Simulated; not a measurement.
# BN: Ta on a B site

What does Ta on a B site do to the electrons of BN? The defect is relaxed in a supercell and its densities are compared with the perfect crystal's.

Computed with an electronic-structure code (DFT PBE, scalar-relativistic, plane waves, PAW, unless a step's input says otherwise).

## Step 1: Starting point

Symmetry: P6_3mc, No. 186, hexagonal system. Conventional cell: a = 2.554 Å, b = 2.554 Å, c = 4.227 Å, α = 90.00°, β = 90.00°, γ = 120.00°. B (site symmetry 3m) is surrounded by 4 N at 1.57 to 1.58 Å. N (site symmetry 3m) has 4 B at 1.57 to 1.58 Å as nearest neighbours.

Structure file:

```
B N
1.0
    -3.83091    2.21178   -4.22685
     3.83091   -2.21178   -4.22685
    -3.83091   -6.63533    4.22686
B N
24 24
Direct
  0.66680 0.33347 0.00000
  0.16680 0.83347 0.00000
  0.83347 0.00014 0.83333
  0.33347 0.50014 0.83333
  0.00014 0.66680 0.66667
  0.50014 0.16680 0.66667
  0.16681 0.33347 0.50000
  0.66680 0.83347 0.50000
  0.33347 0.00014 0.33333
  0.83347 0.50014 0.33333
  0.50014 0.66680 0.16667
  0.00014 0.16680 0.16667
  0.58347 0.91680 0.00000
  0.08347 0.41680 0.00000
  0.75014 0.58347 0.83333
  0.25014 0.08347 0.83333
  0.91680 0.25014 0.66667
  0.41680 0.75014 0.66667
  0.08347 0.91680 0.50000
  0.58347 0.41680 0.50000
  0.25014 0.58347 0.33333
  0.75014 0.08347 0.33333
  0.41680 0.25014 0.16667
  0.91680 0.75014 0.16667
  0.85403 0.52070 0.00000
  0.35403 0.02070 0.00000
  0.02070 0.18736 0.83333
  0.52070 0.68736 0.83333
  0.18736 0.85403 0.66667
  0.68736 0.35403 0.66667
  0.35403 0.52070 0.50000
  0.85403 0.02070 0.50000
  0.52070 0.18736 0.33333
  0.02070 0.68736 0.33333
  0.68736 0.85403 0.16667
  0.18736 0.35403 0.16667
  0.77070 0.10403 0.00000
  0.27070 0.60403 0.00000
  0.93736 0.77070 0.83333
  0.43736 0.27070 0.83333
  0.10403 0.43736 0.66667
  0.60403 0.93736 0.66667
  0.27070 0.10403 0.50000
  0.77070 0.60403 0.50000
  0.43736 0.77070 0.33333
  0.93736 0.27070 0.33333
  0.60403 0.43736 0.16667
  0.10403 0.93736 0.16667
```

The runs take a perfect supercell of 48 atoms; the defect goes to fractional position (0.667, 0.334, 0.000).

## Step 2: The perfect supercell

input.yaml

```yaml
crystal:
  lattice:
    - [-3.830909, 2.211777, -4.226855]
    - [3.830909, -2.211777, -4.226855]
    - [-3.830909, -6.63533, 4.226855]
  atoms:
    - { symbol: B, position: [0.666805, 0.333471, 0.0] }
    - { symbol: B, position: [0.166805, 0.833471, 0.0] }
    - { symbol: B, position: [0.833472, 0.000138, 0.833333] }
    - { symbol: B, position: [0.333472, 0.500138, 0.833333] }
    - { symbol: B, position: [0.000138, 0.666804, 0.666667] }
    - { symbol: B, position: [0.500138, 0.166804, 0.666667] }
    - { symbol: B, position: [0.166805, 0.333471, 0.5] }
    - { symbol: B, position: [0.666805, 0.833471, 0.5] }
    - { symbol: B, position: [0.333472, 0.000138, 0.333333] }
    - { symbol: B, position: [0.833472, 0.500138, 0.333333] }
    - { symbol: B, position: [0.500138, 0.666804, 0.166667] }
    - { symbol: B, position: [0.000138, 0.166804, 0.166667] }
    - { symbol: B, position: [0.583471, 0.916805, 0.0] }
    - { symbol: B, position: [0.083471, 0.416805, 0.0] }
    - { symbol: B, position: [0.750138, 0.583472, 0.833333] }
    - { symbol: B, position: [0.250138, 0.083472, 0.833333] }
    - { symbol: B, position: [0.916804, 0.250138, 0.666667] }
    - { symbol: B, position: [0.416804, 0.750138, 0.666667] }
    - { symbol: B, position: [0.083471, 0.916805, 0.5] }
    - { symbol: B, position: [0.583471, 0.416805, 0.5] }
    - { symbol: B, position: [0.250138, 0.583472, 0.333333] }
    - { symbol: B, position: [0.750138, 0.083472, 0.333333] }
    - { symbol: B, position: [0.416804, 0.250138, 0.166667] }
    - { symbol: B, position: [0.916804, 0.750138, 0.166667] }
    - { symbol: "N", position: [0.854029, 0.520695, 0.0] }
    - { symbol: "N", position: [0.354029, 0.020695, 0.0] }
    - { symbol: "N", position: [0.020696, 0.187362, 0.833333] }
    - { symbol: "N", position: [0.520696, 0.687362, 0.833333] }
    - { symbol: "N", position: [0.187362, 0.854028, 0.666667] }
    - { symbol: "N", position: [0.687362, 0.354028, 0.666667] }
    - { symbol: "N", position: [0.354029, 0.520695, 0.5] }
    - { symbol: "N", position: [0.854029, 0.020695, 0.5] }
    - { symbol: "N", position: [0.520696, 0.187362, 0.333333] }
    - { symbol: "N", position: [0.020696, 0.687362, 0.333333] }
    - { symbol: "N", position: [0.687362, 0.854028, 0.166667] }
    - { symbol: "N", position: [0.187362, 0.354028, 0.166667] }
    - { symbol: "N", position: [0.770695, 0.104029, 0.0] }
    - { symbol: "N", position: [0.270695, 0.604029, 0.0] }
    - { symbol: "N", position: [0.937362, 0.770696, 0.833333] }
    - { symbol: "N", position: [0.437362, 0.270696, 0.833333] }
    - { symbol: "N", position: [0.104028, 0.437362, 0.666667] }
    - { symbol: "N", position: [0.604028, 0.937362, 0.666667] }
    - { symbol: "N", position: [0.270695, 0.104029, 0.5] }
    - { symbol: "N", position: [0.770695, 0.604029, 0.5] }
    - { symbol: "N", position: [0.437362, 0.770696, 0.333333] }
    - { symbol: "N", position: [0.937362, 0.270696, 0.333333] }
    - { symbol: "N", position: [0.604028, 0.437362, 0.166667] }
    - { symbol: "N", position: [0.104028, 0.937362, 0.166667] }
basis:
  ecutwfc: 420
  fft_grid_basis: typed
kpoints:
  mp_grid: { grid: [2, 2, 2] }
hamiltonian:
  xc: pbe
  pseudopotentials: { kind: paw }
scf:
  occupations: { method: gaussian, width: 0.05 }
output:
  forces: true
  stress: false
  eigenvalues: true
  bader: false
  write_density: true
  volumetric_format: npy
```

Launch:

```console
dft run input.yaml --threads 4 --pin off --max-ram 10240MiB --backend cpu --events-out ev --progress --plain --runs-dir out
```

Standard output, cut to the lines that bear on the results:

```text
Warning: the atoms were moved onto the symmetric positions of the space group found under crystal.symmetry.tolerance 1.0e-5 (fractional; no operation is sought that the atoms, as they stand in a round, miss by more than twice it, and no atom is moved by as much as it), and the run uses [...]
Warning: RAYON_NUM_THREADS=4 ignored (pool sized by the plan → 4); use --threads N
[...]
Pseudopotentials: kind: paw
Pseudopotential: B, paw, valence charge 3, recommended cutoff 420 eV (normal), B.paw
Pseudopotential: N, paw, valence charge 5, recommended cutoff 420 eV (normal), N.paw
Functional definition: PBE
[...]
Crystal: 48 atoms, lattice volume = 286.517 Å³
Basis set: ecut = 420 eV, 5613 PW (Γ), exchange–correlation on 90×90×120 points (8 copies of the dense FFT grid, shifted against one another)
[...]
SCF iter   1: F=—  HF=-13013.786886 eV  |F-HF|=—  |Δ(HF+E_count)|=         —  Δρ=2.78e-3  dr2=1.16e-2  ethr=1.77e-3  ⟨swp⟩=6.0  Hψ=2978  notcnv=0  defer=90
[...]
SCF iter   6: F=-13013.790987 eV  HF=-13013.790987 eV  |F-HF|=2.12e-9  |Δ(HF+E_count)|=   4.76e-8  Δρ=9.18e-7  dr2=1.61e-9  ethr=2.34e-11  ⟨swp⟩=8.0  Hψ=2035  notcnv=0
[...]
SCF converged after 6 iterations
Free energy (F): -13013.790987 eV
[...]
E sigma→0 (E₀):  -13013.790987 eV
Fermi energy:    13.774957 eV
[...]
--- Forces (eV/Å), atoms counted from 1 ---
  atom   1  B     -0.00120094     0.00069337     0.01582909
  atom   2  B     -0.00120094     0.00069337     0.01582909
  atom   3  B     -0.00120094     0.00069337     0.01582909
  atom   4  B     -0.00120094     0.00069337     0.01582909
  atom   5  B     -0.00120094     0.00069337     0.01582909
  atom   6  B     -0.00120094     0.00069337     0.01582909
  atom   7  B     -0.00120094     0.00069337     0.01582909
  atom   8  B     -0.00120094     0.00069337     0.01582909
[...]
--- Band table (eV; the first three rows and the last of 5) ---
[...]
```

Wall time 2.4 s (4 threads of Arm Neoverse V2, shared host); peak memory 1.2 GiB.

## Step 3: Relaxing the defect cell


input.yaml

```yaml
crystal:
  lattice:
    - [-3.830909, 2.211777, -4.226855]
    - [3.830909, -2.211777, -4.226855]
    - [-3.830909, -6.63533, 4.226855]
  atoms:
    - { symbol: Ta, position: [0.6674549421, 0.3324079539, 0.0018729298], spin: 0.5 }
    - { symbol: B, position: [0.166805, 0.833471, 0.0] }
    - { symbol: B, position: [0.8363575946, 0.0038710721, 0.8367134524] }
    - { symbol: B, position: [0.3341429295, 0.5091790243, 0.8320208305] }
    - { symbol: B, position: [0.000138, 0.666804, 0.666667] }
    - { symbol: B, position: [0.5049387061, 0.1685496719, 0.6707885021] }
    - { symbol: B, position: [0.166805, 0.333471, 0.5] }
    - { symbol: B, position: [0.666805, 0.833471, 0.5] }
    - { symbol: B, position: [0.333472, 0.000138, 0.333333] }
    - { symbol: B, position: [0.8397391966, 0.5010212099, 0.3396205352] }
    - { symbol: B, position: [0.4941296383, 0.6596476464, 0.1666448544] }
    - { symbol: B, position: [0.0041343112, 0.1668712079, 0.1720036493] }
    - { symbol: B, position: [0.5820778009, 0.914144612, 0.0029962647] }
    - { symbol: B, position: [0.0881127979, 0.4095148533, -0.0031654905] }
    - { symbol: B, position: [0.7516100298, 0.5790774758, 0.8373803455] }
    - { symbol: B, position: [0.2537424859, 0.0845933328, 0.8357790192] }
    - { symbol: B, position: [0.916804, 0.250138, 0.666667] }
    - { symbol: B, position: [0.416804, 0.750138, 0.666667] }
    - { symbol: B, position: [0.083471, 0.916805, 0.5] }
    - { symbol: B, position: [0.583471, 0.416805, 0.5] }
    - { symbol: B, position: [0.250138, 0.583472, 0.333333] }
    - { symbol: B, position: [0.750138, 0.083472, 0.333333] }
    - { symbol: B, position: [0.4240555823, 0.2576659188, 0.1717657134] }
    - { symbol: B, position: [0.9109944703, 0.7426203071, 0.1717236751] }
    - { symbol: "N", position: [0.8540174579, 0.5312366055, 0.0052178866], spin: 0.5 }
    - { symbol: "N", position: [0.352252419, 0.0136943054, 0.0025077131] }
    - { symbol: "N", position: [0.0252067364, 0.1833324471, 0.8337406787] }
    - { symbol: "N", position: [0.5149304676, 0.6910683707, 0.8326433865] }
    - { symbol: "N", position: [0.187362, 0.854028, 0.666667] }
    - { symbol: "N", position: [0.6890524028, 0.3444496803, 0.6598449819] }
    - { symbol: "N", position: [0.354029, 0.520695, 0.5] }
    - { symbol: "N", position: [0.854029, 0.020695, 0.5] }
    - { symbol: "N", position: [0.520696, 0.187362, 0.333333] }
    - { symbol: "N", position: [0.0210630695, 0.6851384253, 0.328033804] }
    - { symbol: "N", position: [0.687362, 0.854028, 0.166667] }
    - { symbol: "N", position: [0.187362, 0.354028, 0.166667] }
    - { symbol: "N", position: [0.7716526158, 0.1112479189, 0.0029042414], spin: 0.5 }
    - { symbol: "N", position: [0.2764235474, 0.6109914841, -0.0009851875] }
    - { symbol: "N", position: [0.937362, 0.770696, 0.833333] }
    - { symbol: "N", position: [0.4448862112, 0.2765415874, 0.8289145066], spin: 0.5 }
    - { symbol: "N", position: [0.104028, 0.437362, 0.666667] }
    - { symbol: "N", position: [0.599277513, 0.932508979, 0.662939275] }
    - { symbol: "N", position: [0.270695, 0.104029, 0.5] }
    - { symbol: "N", position: [0.770695, 0.604029, 0.5] }
    - { symbol: "N", position: [0.437362, 0.770696, 0.333333] }
    - { symbol: "N", position: [0.9427321421, 0.2637662781, 0.3285623453] }
    - { symbol: "N", position: [0.6035215006, 0.4399558734, 0.1684071645], spin: 0.5 }
    - { symbol: "N", position: [0.104028, 0.937362, 0.166667] }
magnetization:
  spin_polarized: true
basis:
  ecutwfc: 420
  fft_grid_basis: typed
kpoints:
  mp_grid: { grid: [2, 2, 2] }
hamiltonian:
  xc: pbe
  pseudopotentials: { kind: paw }
scf:
  occupations: { method: gaussian, width: 0.05 }
output:
  forces: true
  stress: false
  eigenvalues: false
  bader: false
  write_density: false
  volumetric_format: npy
  populations: true
relax:
  adjacent_minimum: "off"
  max_steps: 30
  f_tol: 0.05
```

Launch:

```console
dft run input.yaml --threads 4 --pin off --max-ram 10240MiB --backend cpu --events-out ev --progress --plain --runs-dir out
```

Standard output:

```text
settings of this run that can trade accuracy for cost: output.eigenvalues: false. Do not mix this run's numbers with those of runs without the same settings; the input reference describes each key
Warning: RAYON_NUM_THREADS=4 ignored (pool sized by the plan → 4); use --threads N
Engine: dft, aarch64-unknown-linux-gnu
Pseudopotentials: kind: paw
Pseudopotential: Ta, paw, valence charge 13, recommended cutoff 420 eV (normal), Ta.paw
Pseudopotential: B, paw, valence charge 3, recommended cutoff 420 eV (normal), B.paw
Pseudopotential: N, paw, valence charge 5, recommended cutoff 420 eV (normal), N.paw
Functional definition: PBE
  parameter kappa = 0.804
  parameter beta = 0.06672455060314922
  exchange = pbe_x(kappa = kappa, mu = beta*pi^2/3)
  correlation = pbe_c(beta = beta)
Crystal: 48 atoms, lattice volume = 286.517 Å³
Basis set: ecut = 420 eV, 5613 PW (Γ), exchange–correlation on 90×90×120 points (8 copies of the dense FFT grid, shifted against one another)
Bands: 151, of which v1, the nominal top of the filled ones, is band 101 counted from 1 (100 counted from 0)
Symmetry: 1 space group operations
Space group: P1 (ITA 1), of the structure as read, at distance tolerance 6.6e-5 Å
Magnetic group: BNS 1.1 (UNI 1), of the structure as read, at distance tolerance 6.6e-5 Å
k-points: 8
Non-local potential: Ta, projectors of the file, l = 0: 3, l = 1: 2, l = 2: 2, l = 3: 1
Non-local potential: B, projectors of the file, l = 0: 2, l = 1: 2, l = 2: 1
Non-local potential: N, projectors of the file, l = 0: 2, l = 1: 2, l = 2: 1
PAW form: soft (Blöchl's): semilocal exchange-correlation on the pseudo side does not see the compensation charge
PAW one-centre angular grid: Ta, 590 points (default); XC on 64 Gauss nodes
PAW one-centre angular grid: B, 110 points (default); XC on 64 Gauss nodes
PAW one-centre angular grid: N, 110 points (default); XC on 64 Gauss nodes
Initial density: superposition of atomic densities (chi_scale 0.1, normalization cell, long waves kept (reshape's long-wave potential 0.27 eV rms))
Starting moments: Σ|m| = 2.5 μB on 5 of 48 sites
Initial wavefunctions: pseudopotential atomic-orbital guess
Functional: x = pbe(κ = 0.804, μ = 0.2195149727645171), c = pbe(β = 0.06672455060314922)
SCF iter   1: F=—  HF=-22724.566296 eV  |F-HF|=—  |Δ(HF+E_count)|=         —  Δρ=7.51e-2 (↑6.96e-2 ↓7.51e-2)  dr2=5.24e1  dr2_m=4.21e-1  M=0.997 μB ∫|m|=1.034 μB  β_m=0.30  ethr=3.10e-3  ⟨swp⟩=6.0  Hψ=9364  notcnv=0  defer=543
Mixer restart at iter 1: flushing history
preconditioner: auto → Kerker (q_TF=auto, 2.574 Å⁻¹)  [metal: Δε(μ)=0.006 eV  Ē_g=17.474 eV  σ=0.050 eV  W_gap=0.07  n_scr=86 (ndim 8)  ℏωp=30.6 eV  f_vac=0.000  D(μ)=6.53/eV (n_scr^D=32)]
spin=Collinear: Kerker preconditioning applied to the charge; magnetization (m = ρ↑ − ρ↓) channel mixes plain (no charge-response kernel on spin).
SCF iter   2: F=—  HF=-22740.260648 eV  |F-HF|=—  |Δ(HF+E_count)|=    1.57e1  Δρ=5.43e-2 (↑4.88e-2 ↓5.43e-2)  dr2=3.06e1  dr2_m=2.35e-1  M=1.054 μB ∫|m|=1.084 μB  β_m=0.63  ethr=3.10e-3  ⟨swp⟩=3.0  Hψ=4092  notcnv=0  defer=707
SCF iter   3: F=—  HF=-22762.841948 eV  |F-HF|=—  |Δ(HF+E_count)|=    2.26e1  Δρ=1.47e-2 (↑1.44e-2 ↓1.47e-2)  dr2=6.59e0  dr2_m=1.40e-2  M=1.251 μB ∫|m|=1.273 μB  β_m=0.81  ethr=3.10e-3  ⟨swp⟩=3.2  Hψ=4239  notcnv=0  defer=707
SCF iter   4: F=—  HF=-22761.276962 eV  |F-HF|=—  |Δ(HF+E_count)|=    1.56e0  Δρ=5.26e-3 (↑5.26e-3 ↓4.87e-3)  dr2=9.58e-1  dr2_m=1.67e-3  M=1.283 μB ∫|m|=1.370 μB  β_m=0.91  ethr=3.10e-3  ⟨swp⟩=2.9  Hψ=3361  notcnv=0  defer=705
SCF iter   5: F=—  HF=-22761.558351 eV  |F-HF|=—  |Δ(HF+E_count)|=   2.81e-1  Δρ=1.86e-3 (↑1.86e-3 ↓1.67e-3)  dr2=1.35e-1  dr2_m=3.77e-4  M=1.249 μB ∫|m|=1.346 μB  β_m=0.95  ethr=4.74e-4  ⟨swp⟩=3.1  Hψ=3224  notcnv=0  defer=705
SCF iter   6: F=—  HF=-22761.538986 eV  |F-HF|=—  |Δ(HF+E_count)|=         —  Δρ=7.85e-4 (↑7.56e-4 ↓7.85e-4)  dr2=3.05e-2  dr2_m=7.00e-5  M=1.235 μB ∫|m|=1.329 μB  β_m=0.95  ethr=6.67e-5  ⟨swp⟩=2.2  Hψ=3429  notcnv=0  defer=705
Mixer restart at iter 6: flushing history
[... 110 lines left out ...]
    - { symbol: B, position: [0.08226317684736584, 0.9169729557221558, 0.4976922977991602] }
    - { symbol: B, position: [0.5850305926996667, 0.4197388439108516, 0.5032332696458894] }
    - { symbol: B, position: [0.24891001471074467, 0.5861381333553347, 0.3358440229111183] }
    - { symbol: B, position: [0.7509451014101438, 0.0847307292184171, 0.33428525500517914] }
    - { symbol: B, position: [0.41667329171099105, 0.2610882243799506, 0.18064526693100957] }
    - { symbol: B, position: [0.9268118759864264, 0.7537791862452575, 0.16845248896271675] }
    - { symbol: N, position: [0.8818406291033763, 0.5465523092798079, 0.0004733134355144192] }
    - { symbol: N, position: [0.36470198092441597, 0.02854585681255306, 0.00047071993740928353] }
    - { symbol: N, position: [0.016635459126490282, 0.1874153434035189, 0.8326410184444454] }
    - { symbol: N, position: [0.5203325467919393, 0.6811819455206303, 0.8298489326088829] }
    - { symbol: N, position: [0.1853920058877965, 0.8501604485613539, 0.6625836321509785] }
    - { symbol: N, position: [0.6862302236756412, 0.3535527744760411, 0.6663494108721013] }
    - { symbol: N, position: [0.3539466612914923, 0.5211900967342782, 0.5002865166532413] }
    - { symbol: N, position: [0.8541271567303526, 0.021369221469277055, 0.5006390035078808] }
    - { symbol: N, position: [0.5232732042940338, 0.18803562924377376, 0.3383411711577487] }
    - { symbol: N, position: [0.020342310783619005, 0.6876690041128923, 0.3345747120124086] }
    - { symbol: N, position: [0.6909420323585582, 0.8518023197073213, 0.171079556719204] }
    - { symbol: N, position: [0.18445996455534838, 0.3552387120597506, 0.16828409966606164] }
    - { symbol: N, position: [0.8024057231788105, 0.04644666356952526, 0.000470755082618346] }
    - { symbol: N, position: [0.2821192478714548, 0.6033118368024943, 0.0004636539368594872] }
    - { symbol: N, position: [0.9494340931312488, 0.7672779311599616, 0.829038341506073] }
    - { symbol: N, position: [0.38236888074131276, 0.2573403499560017, 0.7897147396615795] }
    - { symbol: N, position: [0.09489084354098579, 0.4397737977275662, 0.6603239325370661] }
    - { symbol: N, position: [0.6033114732840025, 0.9396919998527786, 0.6694316036352542] }
    - { symbol: N, position: [0.26442691559194326, 0.10230851468920571, 0.4914642606728332] }
    - { symbol: N, position: [0.7734179451224275, 0.6113121502079852, 0.5094606899950112] }
    - { symbol: N, position: [0.43504453145718847, 0.7799001693942186, 0.34060087284985796] }
    - { symbol: N, position: [0.9343568900518997, 0.2707159983347059, 0.3315017237562363] }
    - { symbol: N, position: [0.5931384573107529, 0.46804861183517193, 0.21117825388686312] }
    - { symbol: N, position: [0.12086418265521348, 0.9386961982496922, 0.1718824744825756] }
--- Löwdin populations: 48 sites ---
  site symbol       q [e]    m [muB]
     0     Ta     12.0342     1.5822
     1      B      2.6640     0.0039
     2      B      2.7180     0.0191
     3      B      2.7172     0.0198
     4      B      2.7090     0.0023
     5      B      2.7133     0.0194
     6      B      2.6799     0.0029
     7      B      2.6798     0.0029
     8      B      2.7090     0.0023
     9      B      2.7132     0.0194
    10      B      2.7172     0.0198
    11      B      2.7180     0.0191
    12      B      2.7051     0.0094
    13      B      2.7021     0.0193
    14      B      2.6944     0.0174
    15      B      2.7048     0.0102
    16      B      2.6787     0.0016
    17      B      2.6844     0.0036
    18      B      2.6778     0.0017
    19      B      2.6778     0.0017
    20      B      2.6787     0.0016
    21      B      2.6844     0.0035
    22      B      2.7048     0.0102
    23      B      2.6944     0.0174
    24      N      5.3741    -0.0009
    25      N      5.3335     0.0441
    26      N      5.2920     0.0068
    27      N      5.2919     0.0059
    28      N      5.2891     0.0059
    29      N      5.2861     0.0017
    30      N      5.2887     0.0013
    31      N      5.2887     0.0013
    32      N      5.2891     0.0059
    33      N      5.2861     0.0017
    34      N      5.2919     0.0059
    35      N      5.2920     0.0068
    36      N      5.3354     0.0051
    37      N      5.3022     0.0072
    38      N      5.2792     0.0084
    39      N      5.3313     0.0050
    40      N      5.2793     0.0021
    41      N      5.2974     0.0014
    42      N      5.2774     0.0022
    43      N      5.2774     0.0022
    44      N      5.2793     0.0021
    45      N      5.2974     0.0014
    46      N      5.3314     0.0050
    47      N      5.2792     0.0084
  spilling = 0.003809 (of n_electrons = 202.000000)
settings of this run that can trade accuracy for cost: output.eigenvalues: false. Do not mix this run's numbers with those of runs without the same settings; the input reference describes each key
```

Run time: 75 s. Hardware: 4 threads of Arm Neoverse V2, shared host; peak memory 1.6 GiB.

| step | energy from step 1 (eV) | largest force component (eV/Å) |
| --- | --- | --- |
| 1 | 0.000 | 26.255 |
| 2 | -13.416 | 9.334 |
| 3 | -17.586 | 1.759 |
| 4 | -17.567 | 1.428 |
| 5 | -17.775 | 0.105 |
| 6 | -17.776 | 0.033 |

(Part 1 of 4 ends here.)
